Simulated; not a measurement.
**Ti⁴⁺ in [Ar]: an all-electron calculation**

Wanted: eigenvalues, radial structure and energy terms of the titanium ion Ti4+.

Program: a radial shooting solver on a logarithmic mesh, Libxc functionals. Level of theory: non-relativistic Kohn-Sham, LDA (Slater exchange, Perdew-Wang correlation), spin-polarised, spherical densities, point nucleus. These are calculated values, not measurements, unless marked.

**What was measured.**

From NIST: ionisation energy of Ti⁴⁺ 99.299 ± 0.012 eV.

The runs below are set against these values where they give the same quantity.

**1. What is computed**

- element: titanium (Z = 22)
- charge: +4
- electrons: 18
- configuration: [Ar]

The outer shells:

Ti⁴⁺
```
[Ne] core
3s [↑↓]
3p [↑↓][↑↓][↑↓]
```

In the logs a row gives level, spin channel, occupation and eigenvalue; Etot, Ekin, Encl (electron-nucleus), Eh (Hartree) and Exc are energies, all in hartree; err is the last residual, it the number of iterations.

**2. Self-consistent calculation**

Settings of this run:

```text
Z 22
configuration [Ar] 4s0 3d0 4p0 4f0
relativity non-relativistic
functional lda,pw
spin polarised
nucleus point
```

Started as:

```
$ python run_ks.py task.json out
```

All runs below come from this command, one after another.

The log of the run:

```text
1s      1   1.0000        -179.27258781
2s      1   1.0000         -21.51066368
2p      1   3.0000         -18.33328030
3s      1   1.0000          -4.14391199
3p      1   3.0000          -3.28347235
4s      1   0.0000          -1.35302276
3d      1   0.0000          -1.93948832
4p      1   0.0000          -1.11895232
4f      1   0.0000          -0.55925885
1s      2   1.0000        -179.27258781
2s      2   1.0000         -21.51066368
2p      2   3.0000         -18.33328030
3s      2   1.0000          -4.14391199
3p      2   3.0000          -3.28347235
4s      2   0.0000          -1.35302276
3d      2   0.0000          -1.93948832
4p      2   0.0000          -1.11895232
4f      2   0.0000          -0.55925885
Etot -843.8785227697005
Ekin 842.7645507782067
Encl -1965.0452893089732
Eh 316.7274260291698
Exc -38.32521026810382
err 3.86570758671073e-09
it 13
```

Residual by iteration: 6.7e+00, 3.9e+00, 1.5e-01, 1.1e-01, 5.0e-03, 7.7e-04, 7.0e-05, 5.0e-06, 2.5e-06, 1.3e-06, 7.3e-07, 3.9e-09, 3.9e-09.

**3. Radial structure**

From the orbitals of this run (lengths in bohr):

```csv
level,occupation,energy (eV),<r>,outermost maximum (interpolated),90 % within,nodes
1s,2,-4878.3,0.07032,0.0462,0.125,0
2s,2,-585.33,0.3285,0.272,0.510,1
2p,6,-498.87,0.2913,0.221,0.479,0
3s,2,-112.76,0.9824,0.863,1.46,2
3p,6,-89.348,1.028,0.882,1.56,1
3d,0,-52.776,1.139,0.871,1.84,0
4s,0,-36.818,2.381,2.21,3.41,3
4p,0,-30.448,2.619,2.43,3.79,2
4f,0,-15.218,3.728,3.22,5.56,0
```

Radial density 4πr²ρ:

```csv
r (bohr),4πr²ρ (e/bohr)
0.00258,0.5311
0.00367,1.024
0.00526,1.961
0.00748,3.596
0.0107,6.409
0.0153,10.63
0.0219,16.37
0.0313,22.33
0.0446,25.81
0.0639,24.58
0.0908,20.57
0.130,20.52
0.185,26.18
0.265,26.59
0.377,15.73
0.541,7.696
0.769,9.300
1.10,7.663
1.57,2.453
2.25,0.2343
3.19,0.005150
```

Electron localisation function: r (bohr), ELF and a bar.

```
  0.00229  1.00 ##############################
  0.00328  1.00 ##############################
  0.00467  1.00 ##############################
  0.00669  1.00 ##############################
  0.00951  1.00 ##############################
   0.0136  1.00 ##############################
   0.0194  1.00 ##############################
   0.0278  1.00 ##############################
   0.0395  0.99 ##############################
   0.0566  0.91 ###########################
   0.0805  0.53 ################
    0.115  0.27 ########
    0.164  0.54 ################
    0.235  0.83 #########################
    0.334  0.78 #######################
    0.479  0.16 #####
    0.682  0.43 #############
    0.977  0.89 ###########################
     1.39  0.82 #########################
     1.99  0.32 ##########
     2.83  0.01
```

Radial Coulomb (F) and exchange (G) integrals, eV:

```csv
integral,shells,value
F0,"3p, 3p",23.858
F2,"3p, 3p",12.046
F0,"3p, 3s",24.366
G1,"3p, 3s",16.233
F0,"3p, 2p",32.292
F2,"3p, 2p",6.465
G0,"3p, 2p",2.571
G2,"3p, 2p",2.671
F0,"3p, 2s",31.675
G1,"3p, 2s",1.974
```

X-ray form factor f at sin θ/λ (1/Å): 0.05: 17.81, 0.15: 16.41, 0.25: 14.18, 0.4: 10.83, 0.6: 8.02, 1: 5.73, 1.5: 3.65.

**4. What came out**

```
                        quantity                   value
                    total energy      -843.87852 hartree
exchange-correlation share of it                  4.54 %
                            −T/E                  0.9987
          highest occupied level          3p, -89.348 eV
    most extended occupied level  3p up, <r> = 1.03 bohr
 radius at density 0.001 e/bohr³               2.52 bohr
    maxima of the radial density                       3
         ionisation energy, NIST         99.30 (exp.) eV
```

What this shows: The radial density shows 3 maxima for 3 occupied principal shells. The ratio −T/E is 0.9987; for a non-relativistic Coulomb system it is 1 up to the kinetic part of correlation. Minus the highest eigenvalue, 89.348 eV, is 90 % of the tabulated ionisation energy (99.30 eV); the potential of a semilocal functional falls off too fast, so its top eigenvalue is too shallow. 

The run behind this took 0.12 s (wall time) on one thread (processor not recorded).
